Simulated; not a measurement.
# ScF3: from a guess to a relaxed structure

Aim: relax a trial structure of ScF3 and see where it ends.

A COD entry behind a cell of this session may itself be a prediction, so a difference from it is no test against experiment.

Program: an electronic-structure code. Level of theory: DFT PBE, scalar-relativistic, plane waves, PAW. These are calculated values, not measurements.

### Step 1. The system as given

The structure is trigonal, space group R-3c (No. 167). Conventional cell: a = 5.244 Å, b = 5.244 Å, c = 14.109 Å, α = 90.00°, β = 90.00°, γ = 120.00°. Sc (site symmetry -3) is surrounded by 6 F at 1.99 Å. F (site symmetry 2) has 2 Sc at 1.99 Å as nearest neighbours.

Structure file:

```cif
data_structure
_symmetry_space_group_name_H-M 'R-3c:H'
_symmetry_Int_Tables_number 167
_cell_length_a 5.2444
_cell_length_b 5.2444
_cell_length_c 14.1092
_cell_angle_alpha 90.000
_cell_angle_beta 90.000
_cell_angle_gamma 120.000
_cell_volume 336.07
loop_
_atom_site_label
_atom_site_type_symbol
_atom_site_symmetry_multiplicity
_atom_site_Wyckoff_symbol
_atom_site_fract_x
_atom_site_fract_y
_atom_site_fract_z
_atom_site_occupancy
Sc1 Sc 6 b 0.00000 0.00000 0.50000 1
F1 F 18 e 0.93563 0.26897 0.41667 1
```

The start is a polymorph listed in a database, not an invented cell.

### Step 2. Probe: one point on a coarse mesh

File input.yaml:

```yaml
crystal:
  lattice:
    - [2.6222203, 1.5139396, 4.70307016]
    - [-2.6222203, 1.5139396, 4.70307016]
    - [0.0, -3.02787919, 4.70307016]
  atoms:
    - { symbol: Sc, position: [0.0, 0.0, 0.0] }
    - { symbol: Sc, position: [0.5, 0.5, 0.5] }
    - { symbol: F, position: [0.8523, 0.25, 0.6477] }
    - { symbol: F, position: [0.6477, 0.8523, 0.25] }
    - { symbol: F, position: [0.25, 0.6477, 0.8523] }
    - { symbol: F, position: [0.1477, 0.75, 0.3523] }
    - { symbol: F, position: [0.3523, 0.1477, 0.75] }
    - { symbol: F, position: [0.75, 0.3523, 0.1477] }
basis:
  ecutwfc: 420
kpoints:
  mp_grid: { grid: [6, 6, 6] }
hamiltonian:
  xc: pbe
scf:
  occupations: { method: gaussian, width: 0.1 }
  lower_state_search: "off"
output:
  forces: true
  stress: true
  eigenvalues: true
```

On the command line:

```
dft run input.yaml --threads 1 --pin off --max-ram 2560MiB --backend cpu --events-out ev --progress --plain --runs-dir out
```

Standard output, cut to the lines that bear on the results:

```text
Warning: RAYON_NUM_THREADS=1 ignored (pool sized by the plan → 1); use --threads N
[...]
Pseudopotentials: kind: paw
Pseudopotential: Sc, paw, valence charge 11, recommended cutoff 420 eV (normal), Sc.paw
Pseudopotential: F, paw, valence charge 7, recommended cutoff 420 eV (normal), F.paw
Functional definition: PBE
[...]
Crystal: 8 atoms, lattice volume = 112.024 Å³
Basis set: ecut = 420 eV, 2205 PW (Γ), exchange–correlation on 80×80×80 points (8 copies of the dense FFT grid, shifted against one another)
Bands: 40, of which v1, the nominal top of the filled ones, is band 32 counted from 1 (31 counted from 0)
Symmetry: 12 space group operations
Space group: R-3c (ITA 167), of the structure as read, at distance tolerance 4.8e-5 Å
[...]
E sigma→0 (E₀):  -9136.622822 eV
Fermi energy:    4.332075 eV
[...]
--- Forces (eV/Å), atoms counted from 1 ---
  atom   1  Sc     0.00000000     0.00000000     0.00000000
  atom   2  Sc    -0.00000000     0.00000000     0.00000000
  atom   3  F      0.13762315     0.23837029    -0.00000000
  atom   4  F     -0.27524630     0.00000000    -0.00000000
  atom   5  F      0.13762315    -0.23837029     0.00000000
  atom   6  F     -0.13762315    -0.23837029     0.00000000
  atom   7  F      0.27524630     0.00000000     0.00000000
  atom   8  F     -0.13762315     0.23837029    -0.00000000
[...]
--- Stress (GPa, compression-positive) ---
        8.111759       0.000000      -0.000000
        0.000000       8.111759      -0.000000
       -0.000000      -0.000000       7.475201
  P = ⅓ Tr σ = 7.8996 GPa (78.996 kbar)
--- Band table (eV; the first three rows and the last of 32) ---
[...]
```

It took 4.4 s on 1 thread of AMD EPYC 7R43 (Zen 3), shared host; peak memory 0.48 GiB.

Read-out: pressure 7.9 GPa, largest force 0.28 eV/Å, gap on this mesh 6.85 eV. A cheap, loose relaxation comes first.

### Step 3. A loose first relaxation

Edit input.yaml of step 2 so:

```diff
@@ -27 +27,6 @@
   eigenvalues: true
+relax:
+  adjacent_minimum: "off"
+  f_tol: 0.04
+  max_steps: 70
+  cell: { stress_tol: 0.4 }
```

On the command line:

```
dft run input.yaml --threads 1 --pin off --max-ram 2560MiB --backend cpu --events-out ev --progress --plain --runs-dir out
```

Standard output:

```text
Warning: RAYON_NUM_THREADS=1 ignored (pool sized by the plan → 1); use --threads N
Engine: dft, x86_64-unknown-linux-gnu
Pseudopotentials: kind: paw
Pseudopotential: Sc, paw, valence charge 11, recommended cutoff 420 eV (normal), Sc.paw
Pseudopotential: F, paw, valence charge 7, recommended cutoff 420 eV (normal), F.paw
Functional definition: PBE
  parameter kappa = 0.804
  parameter beta = 0.06672455060314922
  exchange = pbe_x(kappa = kappa, mu = beta*pi^2/3)
  correlation = pbe_c(beta = beta)
Crystal: 8 atoms, lattice volume = 112.024 Å³
Basis set: ecut = 420 eV, 2205 PW (Γ), exchange–correlation on 80×80×80 points (8 copies of the dense FFT grid, shifted against one another)
Bands: 40, of which v1, the nominal top of the filled ones, is band 32 counted from 1 (31 counted from 0)
Symmetry: 12 space group operations
Space group: R-3c (ITA 167), of the structure as read, at distance tolerance 4.8e-5 Å
k-points: 32 of 216
Non-local potential: Sc, projectors of the file, l = 0: 3, l = 1: 2, l = 2: 3, l = 3: 1
Non-local potential: F, projectors of the file, l = 0: 2, l = 1: 2, l = 2: 1
PAW form: soft (Blöchl's): semilocal exchange-correlation on the pseudo side does not see the compensation charge
PAW one-centre angular grid: Sc, 590 points (default); XC on 64 Gauss nodes
PAW one-centre angular grid: F, 110 points (default); XC on 64 Gauss nodes
Initial density: superposition of atomic densities (neutral atoms: chi_scale 0, normalization atom), corrected by the library's trained network
Initial wavefunctions: pseudopotential atomic-orbital guess
Functional: x = pbe(κ = 0.804, μ = 0.2195149727645171), c = pbe(β = 0.06672455060314922)
SCF iter   1: F=—  HF=-9136.622265 eV  |F-HF|=—  |Δ(HF+E_count)|=         —  Δρ=7.73e-4  dr2=6.40e-4  ethr=1.77e-3  ⟨swp⟩=4.9  Hψ=5097  notcnv=0
preconditioner: auto → Resta (q_TF=auto, 2.485 Å⁻¹)  ε∞=3.4  [insulator: Δε(μ)=6.833 eV  Ē_g=17.400 eV  σ=0.100 eV  W_gap=1.00  n_scr=26 (ndim 8)  ℏωp=27.2 eV  f_vac=0.212  D(μ)=0.00/eV (n_scr^D=0)  ε∞_Penn≈3.4]
SCF iter   2: F=—  HF=-9136.622555 eV  |F-HF|=—  |Δ(HF+E_count)|=   2.90e-4  Δρ=4.09e-4  dr2=1.75e-4  ethr=1.00e-6  ⟨swp⟩=2.4  Hψ=2417  notcnv=0
SCF iter   3: F=—  HF=-9136.622805 eV  |F-HF|=—  |Δ(HF+E_count)|=   2.49e-4  Δρ=1.93e-4  dr2=4.18e-5  ethr=2.73e-7  ⟨swp⟩=2.0  Hψ=1789  notcnv=0
SCF iter   4: F=—  HF=-9136.622819 eV  |F-HF|=—  |Δ(HF+E_count)|=   1.36e-5  Δρ=4.94e-5  dr2=3.49e-6  ethr=6.54e-8  ⟨swp⟩=2.0  Hψ=1700  notcnv=0
SCF iter   5: F=—  HF=-9136.622822 eV  |F-HF|=—  |Δ(HF+E_count)|=   3.20e-6  Δρ=1.69e-5  dr2=1.96e-7  ethr=5.46e-9  ⟨swp⟩=2.0  Hψ=1752  notcnv=0
SCF iter   6: F=-9136.622822 eV  HF=-9136.622822 eV  |F-HF|=1.79e-8  |Δ(HF+E_count)|=   3.49e-7  Δρ=2.50e-6  dr2=6.13e-9  ethr=1.56e-10  ⟨swp⟩=7.5  Hψ=4563  notcnv=0
SCF 1 converged in 6 iterations: F = -9136.622822 eV  dr2 = 6.13e-9
relax step   1: F+E_penalty+E_count = -9136.62282210 eV  Δ(F+E_penalty+E_count) = +0.000e0 eV  max|allowed force component| = 2.752e-1 eV/Å  Δτ_max = 0.0000 Å  P = +7.900 GPa  Ω = 112.024 Å³  (6 SCF iters, dr2 threshold 1.00e-7 eV, accepted)
Crystal: 8 atoms, lattice volume = 118.376 Å³
Basis set: ecut = 420 eV, 2295 PW (Γ), exchange–correlation on 80×80×80 points (8 copies of the dense FFT grid, shifted against one another)
Initial density: handed on by an earlier stage of this run
Initial wavefunctions: those handed on with the density
iter 1 solved again at ethr=6.69e-5 eV; its pass at ethr=3.10e-3 eV (dr2=4.28e-2 eV) is discarded
SCF iter   1: F=—  HF=-9136.786666 eV  |F-HF|=—  |Δ(HF+E_count)|=         —  Δρ=5.06e-3  dr2=4.28e-2  ethr=6.69e-5  ⟨swp⟩=1.0  Hψ=7112  notcnv=0
preconditioner: auto → Resta (q_TF=auto, 2.463 Å⁻¹)  ε∞=3.4  [insulator: Δε(μ)=6.780 eV  Ē_g=17.219 eV  σ=0.100 eV  W_gap=1.00  n_scr=26 (ndim 8)  ℏωp=26.4 eV  f_vac=0.246  D(μ)=0.00/eV (n_scr^D=0)  ε∞_Penn≈3.4]
SCF iter   2: F=—  HF=-9136.772601 eV  |F-HF|=—  |Δ(HF+E_count)|=   1.41e-2  Δρ=2.55e-3  dr2=1.15e-2  ethr=6.69e-5  ⟨swp⟩=2.0  Hψ=2109  notcnv=0
SCF iter   3: F=—  HF=-9136.768429 eV  |F-HF|=—  |Δ(HF+E_count)|=   4.17e-3  Δρ=8.75e-4  dr2=8.63e-4  ethr=1.80e-5  ⟨swp⟩=2.0  Hψ=1864  notcnv=0
SCF iter   4: F=—  HF=-9136.768440 eV  |F-HF|=—  |Δ(HF+E_count)|=   1.13e-5  Δρ=6.26e-4  dr2=3.70e-4  ethr=1.35e-6  ⟨swp⟩=2.0  Hψ=2040  notcnv=0
SCF iter   5: F=—  HF=-9136.768387 eV  |F-HF|=—  |Δ(HF+E_count)|=   5.29e-5  Δρ=1.23e-4  dr2=1.35e-5  ethr=5.78e-7  ⟨swp⟩=2.0  Hψ=1966  notcnv=0
SCF iter   6: F=-9136.768399 eV  HF=-9136.768399 eV  |F-HF|=6.19e-7  |Δ(HF+E_count)|=   1.14e-5  Δρ=1.57e-5  dr2=3.42e-7  ethr=1.25e-9  ⟨swp⟩=4.2  Hψ=5158  notcnv=0
SCF 2 converged in 6 iterations: F = -9136.768399 eV  dr2 = 3.42e-7
relax step   2: F+E_penalty+E_count = -9136.76839947 eV  Δ(F+E_penalty+E_count) = -1.456e-1 eV  max|allowed force component| = 3.682e-2 eV/Å  Δτ_max = 0.0267 Å  P = +1.862 GPa  Ω = 118.376 Å³  energy of the carried Pulay correction = -2.360e-2 eV  (6 SCF iters, dr2 threshold 8.00e-7 eV, accepted)
Crystal: 8 atoms, lattice volume = 121.415 Å³
Basis set: ecut = 420 eV, 2361 PW (Γ), exchange–correlation on 80×80×80 points (8 copies of the dense FFT grid, shifted against one another)
iter 1 solved again at ethr=1.25e-5 eV; its pass at ethr=3.10e-3 eV (dr2=7.97e-3 eV) is discarded
SCF iter   1: F=—  HF=-9136.776652 eV  |F-HF|=—  |Δ(HF+E_count)|=         —  Δρ=2.92e-3  dr2=8.09e-3  ethr=1.25e-5  ⟨swp⟩=1.1  Hψ=5805  notcnv=0
preconditioner: auto → Resta (q_TF=auto, 2.452 Å⁻¹)  ε∞=3.3  [insulator: Δε(μ)=6.551 eV  Ē_g=17.035 eV  σ=0.100 eV  W_gap=1.00  n_scr=26 (ndim 8)  ℏωp=26.1 eV  f_vac=0.250  D(μ)=0.00/eV (n_scr^D=0)  ε∞_Penn≈3.3]
SCF iter   2: F=—  HF=-9136.774651 eV  |F-HF|=—  |Δ(HF+E_count)|=   2.00e-3  Δρ=1.47e-3  dr2=2.10e-3  ethr=1.25e-5  ⟨swp⟩=2.4  Hψ=1676  notcnv=0
SCF iter   3: F=—  HF=-9136.774232 eV  |F-HF|=—  |Δ(HF+E_count)|=   4.19e-4  Δρ=4.45e-4  dr2=1.93e-4  ethr=3.28e-6  ⟨swp⟩=2.0  Hψ=1856  notcnv=0
SCF iter   4: F=—  HF=-9136.774239 eV  |F-HF|=—  |Δ(HF+E_count)|=   7.50e-6  Δρ=2.22e-4  dr2=5.56e-5  ethr=3.02e-7  ⟨swp⟩=2.0  Hψ=2005  notcnv=0
SCF iter   5: F=—  HF=-9136.774234 eV  |F-HF|=—  |Δ(HF+E_count)|=   5.21e-6  Δρ=4.25e-5  dr2=2.33e-6  ethr=8.69e-8  ⟨swp⟩=2.0  Hψ=1868  notcnv=0
SCF iter   6: F=-9136.774236 eV  HF=-9136.774236 eV  |F-HF|=1.33e-7  |Δ(HF+E_count)|=   1.85e-6  Δρ=9.11e-6  dr2=1.38e-7  ethr=1.25e-9  ⟨swp⟩=5.7  Hψ=4413  notcnv=0
SCF 3 converged in 6 iterations: F = -9136.774236 eV  dr2 = 1.38e-7
relax step   3: F+E_penalty+E_count = -9136.77423599 eV  Δ(F+E_penalty+E_count) = -5.837e-3 eV  max|allowed force component| = 2.970e-2 eV/Å  Δτ_max = 0.0274 Å  P = -0.138 GPa  Ω = 121.415 Å³  energy of the carried Pulay correction = -3.444e-2 eV  (6 SCF iters, dr2 threshold 8.00e-7 eV, accepted)
[... from here on, the SCF cycles and remarks between the steps are left out ...]
relax step   4: F+E_penalty+E_count = -9136.77355979 eV  Δ(F+E_penalty+E_count) = +6.762e-4 eV  max|allowed force component| = 2.192e-2 eV/Å  Δτ_max = 0.0215 Å  P = -0.242 GPa  Ω = 122.301 Å³  energy of the carried Pulay correction = -3.755e-2 eV  (7 SCF iters, accepted)
relax step   5: F+E_penalty+E_count = -9136.84604691 eV  Δ(F+E_penalty+E_count) = -7.249e-2 eV  max|allowed force component| = 2.127e-2 eV/Å  Δτ_max = 0.0000 Å  P = +0.861 GPa  Ω = 122.301 Å³  stress off target by 1.05e0 GPa  SCF on the basis re-selected at this cell (its energy is not comparable with the rows above)  (6 SCF iters)
relax step   6: F+E_penalty+E_count = -9136.86267116 eV  Δ(F+E_penalty+E_count) = -1.662e-2 eV  max|allowed force component| = 1.709e-2 eV/Å  Δτ_max = 0.1000 Å  P = +0.462 GPa  Ω = 126.558 Å³  energy of the carried Pulay correction = -1.761e-2 eV  (6 SCF iters, dr2 threshold 8.00e-7 eV, accepted)
relax step   7: F+E_penalty+E_count = -9136.83244042 eV  Δ(F+E_penalty+E_count) = +3.023e-2 eV  max|allowed force component| = 3.591e-2 eV/Å  Δτ_max = 0.1577 Å  P = -1.336 GPa  Ω = 133.355 Å³  energy of the carried Pulay correction = -5.907e-2 eV  (6 SCF iters, dr2 threshold 6.46e-7 eV, accepted)
relax step   8: F+E_penalty+E_count = -9136.85339798 eV  Δ(F+E_penalty+E_count) = -2.096e-2 eV  max|allowed force component| = 6.507e-3 eV/Å  Δτ_max = 0.0107 Å  P = +0.001 GPa  Ω = 131.706 Å³  energy of the carried Pulay correction = -4.725e-2 eV  (6 SCF iters, dr2 threshold 8.00e-7 eV, accepted)
relax step   9: F+E_penalty+E_count = -9136.85080005 eV  Δ(F+E_penalty+E_count) = +2.598e-3 eV  max|allowed force component| = 5.060e-3 eV/Å  Δτ_max = 0.0281 Å  P = -0.019 GPa  Ω = 132.237 Å³  energy of the carried Pulay correction = -5.092e-2 eV  (7 SCF iters, accepted)
relax step  10: F+E_penalty+E_count = -9136.84201603 eV  Δ(F+E_penalty+E_count) = +8.784e-3 eV  max|allowed force component| = 4.328e-3 eV/Å  Δτ_max = 0.0673 Å  P = -0.308 GPa  Ω = 133.546 Å³  energy of the carried Pulay correction = -6.054e-2 eV  (7 SCF iters, accepted)
relax step  11: F+E_penalty+E_count = -9136.91941158 eV  Δ(F+E_penalty+E_count) = -7.740e-2 eV  max|allowed force component| = 4.291e-3 eV/Å  Δτ_max = 0.0000 Å  P = +0.038 GPa  Ω = 133.546 Å³  stress off target by 4.65e-1 GPa  SCF on the basis re-selected at this cell (its energy is not comparable with the rows above)  (6 SCF iters)
relax step  12: F+E_penalty+E_count = -9136.91602649 eV  Δ(F+E_penalty+E_count) = +3.385e-3 eV  max|allowed force component| = 4.670e-3 eV/Å  Δτ_max = 0.1278 Å  P = -0.695 GPa  Ω = 135.084 Å³  energy of the carried Pulay correction = -5.309e-3 eV  (6 SCF iters, dr2 threshold 5.40e-7 eV, accepted)
relax step  13: F+E_penalty+E_count = -9136.92314415 eV  Δ(F+E_penalty+E_count) = -7.118e-3 eV  max|allowed force component| = 6.167e-4 eV/Å  Δτ_max = 0.0213 Å  P = +0.020 GPa  Ω = 134.084 Å³  energy of the carried Pulay correction = -1.804e-3 eV  (5 SCF iters, dr2 threshold 8.00e-7 eV, accepted)
iter 1 solved again at ethr=1.44e-8 eV; its pass at ethr=3.10e-3 eV (dr2=9.23e-6 eV) is discarded
SCF iter   1: F=—  HF=-9136.926191 eV  |F-HF|=—  |Δ(HF+E_count)|=         —  Δρ=1.18e-4  dr2=3.09e-6  ethr=1.44e-8  ⟨swp⟩=3.2  Hψ=8204  notcnv=0
preconditioner: auto → Resta (q_TF=auto, 2.412 Å⁻¹)  ε∞=3.2  [insulator: Δε(μ)=6.147 eV  Ē_g=16.937 eV  σ=0.100 eV  W_gap=1.00  n_scr=26 (ndim 8)  ℏωp=24.8 eV  f_vac=0.302  D(μ)=0.00/eV (n_scr^D=0)  ε∞_Penn≈3.2]
SCF iter   2: F=—  HF=-9136.925929 eV  |F-HF|=—  |Δ(HF+E_count)|=   2.62e-4  Δρ=5.95e-5  dr2=1.02e-6  ethr=4.83e-9  ⟨swp⟩=2.2  Hψ=2216  notcnv=0
SCF iter   3: F=—  HF=-9136.925936 eV  |F-HF|=—  |Δ(HF+E_count)|=   6.79e-6  Δρ=2.19e-5  dr2=2.41e-7  ethr=1.59e-9  ⟨swp⟩=2.0  Hψ=1806  notcnv=0
SCF iter   4: F=—  HF=-9136.925936 eV  |F-HF|=—  |Δ(HF+E_count)|=   4.83e-7  Δρ=2.96e-6  dr2=1.68e-8  ethr=3.76e-10  ⟨swp⟩=2.0  Hψ=1870  notcnv=0
SCF iter   5: F=-9136.925936 eV  HF=-9136.925936 eV  |F-HF|=1.42e-9  |Δ(HF+E_count)|=   2.08e-8  Δρ=9.31e-7  dr2=9.69e-10  ethr=8.00e-12  ⟨swp⟩=4.2  Hψ=4064  notcnv=0
SCF 14 converged in 5 iterations: F = -9136.925936 eV  dr2 = 9.69e-10
relax step  14: F+E_penalty+E_count = -9136.92593622 eV  Δ(F+E_penalty+E_count) = -2.792e-3 eV  max|allowed force component| = 6.242e-4 eV/Å  Δτ_max = 0.0000 Å  P = +0.038 GPa  Ω = 134.084 Å³  stress off target by 8.32e-2 GPa  SCF on the basis re-selected at this cell (its energy is not comparable with the rows above)  (5 SCF iters)
basis re-selected at this cell: Δ(F+E_penalty+E_count) = -2.792e-3 eV, ΔP = +0.018 GPa vs the last step (what re-selecting the basis moved, of the pressure what is left beyond the Pulay correction that the steps carried, after the strain that the cell walked since its last selection, with what the two solves' SCF thresholds leave and, on support functions, any second-order correction that the steps lacked; it is no measure of the basis error at this ecutwfc). This SCF's stress stands 8.32e-2 GPa from its target on what of the cell is left free (relax.cell.stress_tol is 4.00e-1 GPa) and its largest allowed force component is 6.24e-4 eV/Å (relax.f_tol is 4.00e-2 eV/Å): within both
SCF converged after 5 iterations
Free energy (F): -9136.925936 eV
Harris-Foulkes:  -9136.925936 eV  (|F-HF|=1.42e-9)
Internal energy: -9136.925936 eV  (E = F + TS)
E sigma→0 (E₀):  -9136.925936 eV
Fermi energy:    2.572097 eV
--- Per-component energies (eV) ---
  E_band       = -798.186330
  E_kinetic    = 1761.605129
  E_local      = -6808.233876  (includes V_loc(G=0)·N_el)
  E_nonlocal   = 593.339956
  E_hartree    = 2575.850737
  E_xc         = -689.814236
  E_vxc        = -874.790721  (∫ρ·V_xc dr)
  E_paw        = -3110.131588  (= ΣΔE_a)
  E_vpaw       = -621.821043  (= ΣTr[D̂ρ^β])
  E_aug_tail   = 0.012682  (compensation charges beyond the density's cutoff)
  E_ewald      = -3459.554740
  E_smearing   = -0.000000  (= −TS)
  E_closure    = 0.000000  (closes the sum)
  Σ components = -9136.925936   (vs F -9136.925936, Δ=0.00e0)
--- Forces (eV/Å), atoms counted from 1 ---
  atom   1  Sc     0.00000000     0.00000000     0.00000000
  atom   2  Sc    -0.00000000     0.00000000    -0.00000000
  atom   3  F      0.00031209     0.00054055    -0.00000000
  atom   4  F     -0.00062417     0.00000000     0.00000000
  atom   5  F      0.00031209    -0.00054055     0.00000000
  atom   6  F     -0.00031209    -0.00054055     0.00000000
  atom   7  F      0.00062417    -0.00000000    -0.00000000
  atom   8  F     -0.00031209     0.00054055    -0.00000000
  max |Σ_I F_I| component: 2.17e-19 eV/Å
--- Stress (GPa, compression-positive) ---
        0.083206      -0.000000       0.000000
       -0.000000       0.083206      -0.000000
       -0.000000      -0.000000      -0.051641
  P = ⅓ Tr σ = 0.0383 GPa (0.383 kbar)
--- Band table (eV; the first three rows and the last of 32) ---
  k-point 0: bands = ["-46.6834", "-46.6724", "-25.6595", "-25.6577", "-25.6577", "-25.3156", "-25.3156", "-25.3148", "-20.4824", "-20.2279", "-20.2279", "-19.5673", "-19.5670", "-19.5670", "-3.5265", "-3.3877", "-3.3877", "-2.6049", "-2.5986", "-2.5986", "-2.2130", "-2.2072", "-2.2072", "-1.0466", "-1.0466", "-1.0357", "-1.0236", "-1.0143", "-1.0143", "-0.5022", "-0.5018", "-0.5018", "5.6444", "5.6444", "5.6455", "7.0949", "7.0949", "7.1020", "7.1367", "7.1367"]
  k-point 1: bands = ["-46.6826", "-46.6731", "-25.6385", "-25.6373", "-25.6367", "-25.3417", "-25.3408", "-25.3403", "-20.4199", "-20.1823", "-20.1823", "-19.6279", "-19.6105", "-19.6103", "-3.4212", "-3.2973", "-3.2970", "-2.5406", "-2.5200", "-2.5144", "-2.2806", "-2.2559", "-2.2515", "-1.1839", "-1.1678", "-1.1617", "-1.0472", "-1.0404", "-1.0085", "-0.5622", "-0.5616", "-0.5401", "5.7484", "5.7565", "5.7578", "6.9989", "7.0094", "7.0138", "7.3194", "7.3195"]
  k-point 2: bands = ["-46.6806", "-46.6751", "-25.5807", "-25.5792", "-25.5783", "-25.4104", "-25.4078", "-25.4077", "-20.2504", "-20.0588", "-20.0588", "-19.7940", "-19.7291", "-19.7290", "-3.1415", "-3.0502", "-3.0492", "-2.4847", "-2.4236", "-2.4205", "-2.3557", "-2.2791", "-2.2732", "-1.5846", "-1.5088", "-1.5020", "-1.0250", "-1.0179", "-0.9134", "-0.7174", "-0.7147", "-0.6425", "6.0204", "6.0475", "6.0495", "6.7355", "6.7654", "6.7690", "7.8109", "7.8112"]
  k-point 31: bands = ["-46.6779", "-46.6779", "-25.4989", "-25.4989", "-25.4951", "-25.4951", "-25.4951", "-25.4951", "-20.0215", "-20.0215", "-19.8927", "-19.8927", "-19.8927", "-19.8927", "-2.7952", "-2.7952", "-2.7204", "-2.7204", "-2.7204", "-2.7204", "-2.0297", "-2.0297", "-1.9172", "-1.9172", "-1.9172", "-1.9172", "-0.8914", "-0.8914", "-0.8914", "-0.8914", "-0.7754", "-0.7754", "6.3830", "6.3830", "6.4173", "6.4173", "6.4173", "6.4173", "8.4651", "8.4651"]
--- Relaxed structure (11 steps of the walk, 11 accepted, 3 SCFs on fresh bases) ---
  F+E_penalty+E_count = -9136.92593622 eV   max|allowed force component| = 6.242e-4 eV/Å   (the final SCF, on the basis selected at the relaxed cell)
  cell:  # Å, volume = 134.0844 Å³
    - [2.8690962871309527, 1.6564735153723558, 4.702161470554521]
    - [-2.8690962871309527, 1.6564735153723558, 4.702161470554521]
    - [-1.5730467122508288e-33, -3.3129470257456783, 4.702161472315577]
  atoms:
    - { symbol: Sc, position: [1.230577539919832e-18, -1.9944668790204834e-18, 7.638893387104075e-19] }
    - { symbol: Sc, position: [0.5000000000000001, 0.5000000000000001, 0.5] }
    - { symbol: F, position: [0.7482027721549476, 0.24999999999999978, 0.7517972278450523] }
    - { symbol: F, position: [0.7517972278450524, 0.7482027721549473, 0.24999999999999983] }
    - { symbol: F, position: [0.25000000000000017, 0.7517972278450527, 0.7482027721549475] }
    - { symbol: F, position: [0.2517972278450522, 0.75, 0.24820277215494743] }
    - { symbol: F, position: [0.24820277215494752, 0.25179722784505254, 0.7499999999999998] }
    - { symbol: F, position: [0.75, 0.24820277215494765, 0.25179722784505254] }
```

Run time: 80 s. Hardware: 1 thread of AMD EPYC 7R43 (Zen 3), shared host; peak memory 0.52 GiB.

Step by step:

| step | E - E(step 1) (eV/cell) | largest force component (eV/Å) | pressure (GPa) | volume (Å³) |
| --- | --- | --- | --- | --- |
| 1 | 0.0000 | 0.2752 | 7.90 | 112.02 |
| 2 | -0.1456 | 0.0368 | 1.86 | 118.38 |
| 3 | -0.1514 | 0.0297 | -0.14 | 121.42 |
| 4 | -0.1507 | 0.0219 | -0.24 | 122.30 |
| 5 | -0.2232 | 0.0213 | 0.86 | 122.30 |
| 6 | -0.2398 | 0.0171 | 0.46 | 126.56 |
| 7 | -0.2096 | 0.0359 | -1.34 | 133.35 |
| 8 | -0.2306 | 0.0065 | 0.00 | 131.71 |
| 9 | -0.2280 | 0.0051 | -0.02 | 132.24 |
| 10 | -0.2192 | 0.0043 | -0.31 | 133.55 |
| 11 | -0.2966 | 0.0043 | 0.04 | 133.55 |
| 12 | -0.2932 | 0.0047 | -0.69 | 135.08 |
| 13 | -0.3003 | 0.0006 | 0.02 | 134.08 |
| 14 | -0.3031 | 0.0006 | 0.04 | 134.08 |

Step 1 is the start. Steps 5, 11, 14 each repeat the geometry before them on a plane-wave basis chosen anew, so the energy can jump there without any move. The walk judges its steps with a correction for the finite basis (Pulay term) that this column leaves out, so accepted steps can climb here and lower ones be refused.

Lengths and angles in the start's conventional setting:

|  | before | after | change |
| --- | --- | --- | --- |
| a (Å) | 5.244 | 5.738 | +9.4 % |
| b (Å) | 5.244 | 5.738 | +9.4 % |
| c (Å) | 14.109 | 14.106 | 0.0 % |
| volume (Å³/atom) | 14.00 | 16.76 | +19.7 % |
| shortest distance (Å) | 1.991 | 2.031 | +2.0 % |
| space group (0.01 Å) | R-3c | R-3c | same |

Forces and stress were held to the start's 12 operations: a distortion of lower symmetry was not tested.

(Part 1 of 2 ends here.)
